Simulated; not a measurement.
**LuPd: stress in a strained cell**

Aim: deform LuPd (equal xy, yz and zx engineering shear strains of +2 %) and compute stress, forces and field gradients with LAPW, PAW and all-electron datasets made for the crystal.

Computed with an electronic-structure code (DFT PBEsol, scalar-relativistic, unless a step's input says otherwise).

## 1. The starting structure

Symmetry: Pm-3m, No. 221, cubic system. The conventional cell has a = 3.415 Å, b = 3.415 Å, c = 3.415 Å, α = 90.00°, β = 90.00°, γ = 90.00°. Around Lu (site symmetry m-3m) lie 8 Pd at 2.96 Å. Around Pd (site symmetry m-3m) lie 8 Lu at 2.96 Å.

Coordinates:

```cif
data_structure
_symmetry_space_group_name_H-M 'P 1'
_symmetry_Int_Tables_number 1
_cell_length_a 3.4150
_cell_length_b 3.4150
_cell_length_c 3.4150
_cell_angle_alpha 90.000
_cell_angle_beta 90.000
_cell_angle_gamma 90.000
_cell_volume 39.83
loop_
_atom_site_label
_atom_site_type_symbol
_atom_site_fract_x
_atom_site_fract_y
_atom_site_fract_z
_atom_site_occupancy
Lu1 Lu 0.00000 0.00000 0.00000 1
Pd1 Pd 0.50000 0.50000 0.50000 1
```

Atoms are numbered in the order of the input: Lu1, Pd2.

## 2. After the deformation

Space group Pm-3m before, R-3m after.

## 3. All-electron LAPW

input.yaml reads:

```yaml
crystal:
  lattice:
    - [3.415, 0.03415, 0.03415]
    - [0.03415, 3.415, 0.03415]
    - [0.03415, 0.03415, 3.415]
  atoms:
    - { symbol: Lu, position: [0.0, 0.0, 0.0] }
    - { symbol: Pd, position: [0.5, 0.5, 0.5] }
kpoints:
  mp_grid: { grid: [10, 10, 10] }
  band_path:
    path:
      - [0.0, 0.0, 0.0]
      - [0.5, 0.5, 0.5]
      - [0.5193194925, 0.4806805075, 0.5]
      - [0.5, -0.4806805075, 0.4806805075]
      - [0.5, 0.0, 0.0]
      - [0.0, 0.0, 0.0]
      - [0.4903402537, -0.4903402537, 0.0]
      - [0.5096597463, 0.0, 0.4903402537]
      - [0.5, 0.0, 0.5]
    npoints: 5
scf:
  occupations: { method: fermi_dirac, width: 0.05 }
hamiltonian:
  xc: pbesol
  pseudopotentials: { kind: all_electron, lapw: { basis_error: 0.0005 } }
output:
  forces: true
  stress: true
  eigenvalues: true
```

Run with:

```
$ dft run input.yaml --threads 1 --pin off --max-ram 3072MiB --backend cpu --events-out ev --progress --plain --runs-dir out
```

The log of the run (excerpt; [...] marks lines left out):

```text
LAPW: plane waves up to 8.289 Å⁻¹, error target 5.0e-4 eV per atom; small_component_spin mean_spin; Pd in spheres of 1.432 Å, 28 of its electrons in bands, Dirac shells []; Lu in spheres of 1.506 Å, 41 of its electrons in bands, Dirac shells []
[...]
Pseudopotentials: kind: all_electron
Pseudopotential: Lu, LAPW, valence charge 41, Koelling and Harmon's equation, gaussian nucleus
Pseudopotential: Pd, LAPW, valence charge 28, Koelling and Harmon's equation, gaussian nucleus
Functional definition: PBEsol
[...]
Crystal: 2 atoms, lattice volume = 39.815 Å³
Basis set: ecut = 261.78068066107335 eV, 377 PW (Γ), exchange–correlation at level 2
Bands: 42, of which v1, the nominal top of the filled ones, is band 35 counted from 1 (34 counted from 0)
Symmetry: 12 space group operations
Space group: R-3m (ITA 166), of the structure as read, at distance tolerance 3.4e-5 Å
k-points: 116 of 1000
[...]
SCF iter   1: F=—  HF=-533367.528683 eV  |F-HF|=—  |Δ(HF+E_count)|=         —  Δρ=8.83e-2  dr2=5.15e0  ethr=7.46e-3  ⟨swp⟩=2.0  Hψ=27961  notcnv=0
[...]
the basis was enlarged: its passes take 135.4 KiB over the memory plan, 1 of 1 planned eigensolver slots
[...]
SCF iter  13: F=-533364.425202 eV  HF=-533364.425202 eV  |F-HF|=4.68e-8  |Δ(HF+E_count)|=   5.63e-7  Δρ=1.22e-5  dr2=5.84e-8  ethr=8.25e-10  ⟨swp⟩=2.0  Hψ=14368  notcnv=0
[...]
NSCF: frozen V_eff on 41 k-points
SCF converged after 13 iterations
Free energy (F): -533364.425202 eV
[...]
E sigma→0 (E₀):  -533364.417947 eV
Entropy (-TS):   -0.014509 eV (-7.254 meV/atom)
Fermi energy:    19.371519 eV
[...]
--- Forces (eV/Å), atoms counted from 1 ---
  atom   1  Lu     0.00000000     0.00000000    -0.00000000
  atom   2  Pd     0.00000000    -0.00000000     0.00000000
[...]
--- Stress (GPa, compression-positive) ---
       -2.089618      -0.663198      -0.663198
       -0.663198      -2.089618      -0.663198
       -0.663198      -0.663198      -2.089618
  P = ⅓ Tr σ = -2.0896 GPa (-20.896 kbar)
--- Band table (eV; the first three rows and the last of 116) ---
[...]
```

It took 51 s on 1 thread of Intel Xeon Platinum 8488C (Sapphire Rapids), shared host; peak memory 0.71 GiB.

Read from it: pressure -2.09 GPa; no gap.

## 4. PAW with frozen cores

input.yaml reads:

```yaml
crystal:
  lattice:
    - [3.415, 0.03415, 0.03415]
    - [0.03415, 3.415, 0.03415]
    - [0.03415, 0.03415, 3.415]
  atoms:
    - { symbol: Lu, position: [0.0, 0.0, 0.0] }
    - { symbol: Pd, position: [0.5, 0.5, 0.5] }
kpoints:
  mp_grid: { grid: [10, 10, 10] }
scf:
  occupations: { method: fermi_dirac, width: 0.05 }
hamiltonian:
  xc: pbesol
  pseudopotentials: { kind: paw }
output:
  forces: true
  stress: true
  eigenvalues: true
  efg: { contact_densities: true }
```

Run with:

```
$ dft run input.yaml --threads 1 --pin off --max-ram 3072MiB --backend cpu --events-out ev --progress --plain --runs-dir out
```

The log of the run (excerpt; [...] marks lines left out):

```text
Pd, Lu: output.efg is read without spin–orbit coupling, which moves field gradients at and beside such atoms by some per cent and up to a factor of two; PAW files take it under magnetization.noncollinear and magnetization.spin_orbit
[...]
Pseudopotentials: kind: paw
Pseudopotential: Lu, paw, valence charge 25, recommended cutoff 420 eV (normal)
Pseudopotential: Pd, paw, valence charge 18, recommended cutoff 420 eV (normal)
[... 1 set-up line as earlier in the session ...]
[...]
Crystal: 2 atoms, lattice volume = 39.815 Å³
Basis set: ecut = 420 eV, 757 PW (Γ), exchange–correlation on 48×48×48 points (8 copies of the dense FFT grid, shifted against one another)
Bands: 26, of which v1, the nominal top of the filled ones, is band 22 counted from 1 (21 counted from 0)
[... 2 set-up lines as earlier in the session ...]
k-points: 116 of 1000
[...]
Free energy (F): -21519.925548 eV
[...]
E sigma→0 (E₀):  -21519.918293 eV
Entropy (-TS):   -0.014510 eV (-7.255 meV/atom)
Fermi energy:    17.810613 eV
[...]
--- Forces (eV/Å), atoms counted from 1 ---
  atom   1  Lu    -0.00000000    -0.00000000     0.00000000
  atom   2  Pd     0.00000000     0.00000000    -0.00000000
[...]
--- Stress (GPa, compression-positive) ---
       -2.091806      -0.662855      -0.662855
       -0.662855      -2.091806      -0.662855
       -0.662855      -0.662855      -2.091806
  P = ⅓ Tr σ = -2.0918 GPa (-20.918 kbar)
--- PAW observables at the nuclei: V_zz in 10²¹ V/m², potentials from the cell's mean, atoms counted from 1 ---
  atom   1  Lu V_zz =    +0.665891   η = 0.0000   by run symmetry: allowed
            electrostatic potential = -13873.690164 V   contact ρ = 6956100.125499 e/Å³
  atom   2  Pd V_zz =    -1.674181   η = 0.0000   by run symmetry: allowed
            electrostatic potential = -7252.755652 V   contact ρ = 864385.301224 e/Å³
--- Band table (eV; the first three rows and the last of 116) ---
[... band rows left out ...]
[...]
```

Run time: 6.5 s. Hardware: 1 thread of Intel Xeon Platinum 8488C (Sapphire Rapids), shared host; peak memory 0.51 GiB.

Result: pressure -2.09 GPa; no gap; Vzz Lu1 0.67 (η = 0.00), Pd2 -1.67 (η = 0.00) (10²¹ V/m²).

## 5. All-electron PAW on datasets made for the crystal

input.yaml: that of step 4 with these lines changed.

```diff
@@ -14,3 +14,3 @@
   xc: pbesol
-  pseudopotentials: { kind: paw }
+  pseudopotentials: { kind: all_electron, datasets: crystal }
 output:
```

Run with:

```
$ dft run input.yaml --threads 1 --pin off --max-ram 3072MiB --backend cpu --events-out ev --progress --plain --runs-dir out
```

The log of the run (excerpt; [...] marks lines left out):

```text
[...]
band count auto-derived: 28 (N_el = 43.0; filled up to band 22; 26 by the electrons, moments and atoms)
Pd, Lu: output.efg is read without spin–orbit coupling, which moves field gradients at and beside such atoms by some per cent and up to a factor of two; PAW files take it under magnetization.noncollinear and magnetization.spin_orbit
[...]
[... 1 set-up line as earlier in the session ...]
Pseudopotential: Lu, paw, valence charge 25, recommended cutoff 340 eV (normal), Koelling and Harmon's equation, gaussian nucleus
Pseudopotential: Pd, paw, valence charge 18, recommended cutoff 340 eV (normal), Koelling and Harmon's equation, gaussian nucleus
[... 1 set-up line as earlier in the session ...]
[...]
Crystal: 2 atoms, lattice volume = 39.815 Å³
Basis set: ecut = 340 eV, 565 PW (Γ), exchange–correlation on 48×48×48 points (8 copies of the dense FFT grid, shifted against one another)
[...]
Fermi energy:    19.371474 eV
[...]
  The terms above E_closure are by the made datasets' own strengths, without shells solved beside the bands.
--- Forces (eV/Å), atoms counted from 1 ---
  atom   1  Lu    -0.00000000     0.00000000     0.00000000
  atom   2  Pd     0.00000000     0.00000000    -0.00000000
[...]
--- Stress (GPa, compression-positive) ---
       -2.089653      -0.663100      -0.663100
       -0.663100      -2.089653      -0.663100
       -0.663100      -0.663100      -2.089653
  P = ⅓ Tr σ = -2.0897 GPa (-20.897 kbar)
--- PAW observables at the nuclei: V_zz in 10²¹ V/m², potentials from the cell's mean, atoms counted from 1 ---
  atom   1  Lu V_zz =    +0.794137   η = 0.0000   by run symmetry: allowed
            electrostatic potential = -13871.019410 V   contact ρ = 6952979.097381 e/Å³
  atom   2  Pd V_zz =    -1.667275   η = 0.0000   by run symmetry: allowed
            electrostatic potential = -7250.969518 V   contact ρ = 864387.483103 e/Å³
--- Band table (eV; the first three rows and the last of 116) ---
[... band rows left out ...]
[...]
```

Wall time 24 s (1 thread of Intel Xeon Platinum 8488C (Sapphire Rapids), shared host); peak memory 0.81 GiB.

This run gives: pressure -2.09 GPa; no gap; Vzz Lu1 0.79 (η = 0.00), Pd2 -1.67 (η = 0.00) (10²¹ V/m²).

## 6. Side by side

Stress (GPa, compression positive):

```csv
method,xx,yy,zz,yz,xz,xy
LAPW,-2.09,-2.09,-2.09,-0.66,-0.66,-0.66
PAW,-2.09,-2.09,-2.09,-0.66,-0.66,-0.66
crystal datasets,-2.09,-2.09,-2.09,-0.66,-0.66,-0.66
```

| method | pressure (GPa) | Vzz Lu1 (10²¹ V/m²) | Vzz Pd2 (10²¹ V/m²) | SCF cycles, all passes |
| --- | --- | --- | --- | --- |
| LAPW | -2.09 | – | – | 13 |
| PAW | -2.09 | 0.67 | -1.67 | 8 |
| crystal datasets | -2.09 | 0.79 | -1.67 | 12 |

## 7. What came out

```
                                 quantity                                              value
                                 pressure  LAPW -2.09, PAW -2.09, crystal datasets -2.09 GPa
largest shear or deviatoric stress (LAPW)                                           0.66 GPa
```

In words: The largest part of the stress beyond the pressure is 0.66 GPa in size; the atoms are carried along and not relaxed. No run of the undeformed cell stands beside it, so the pressure holds what the given cell had before the change. PAW: stress within 0.01 GPa of LAPW. Crystal datasets: stress within 0.01 GPa of LAPW. Spin-orbit coupling is left out, though the cell holds Lu; in elements this heavy it can shift bands and gaps by tenths of an eV.
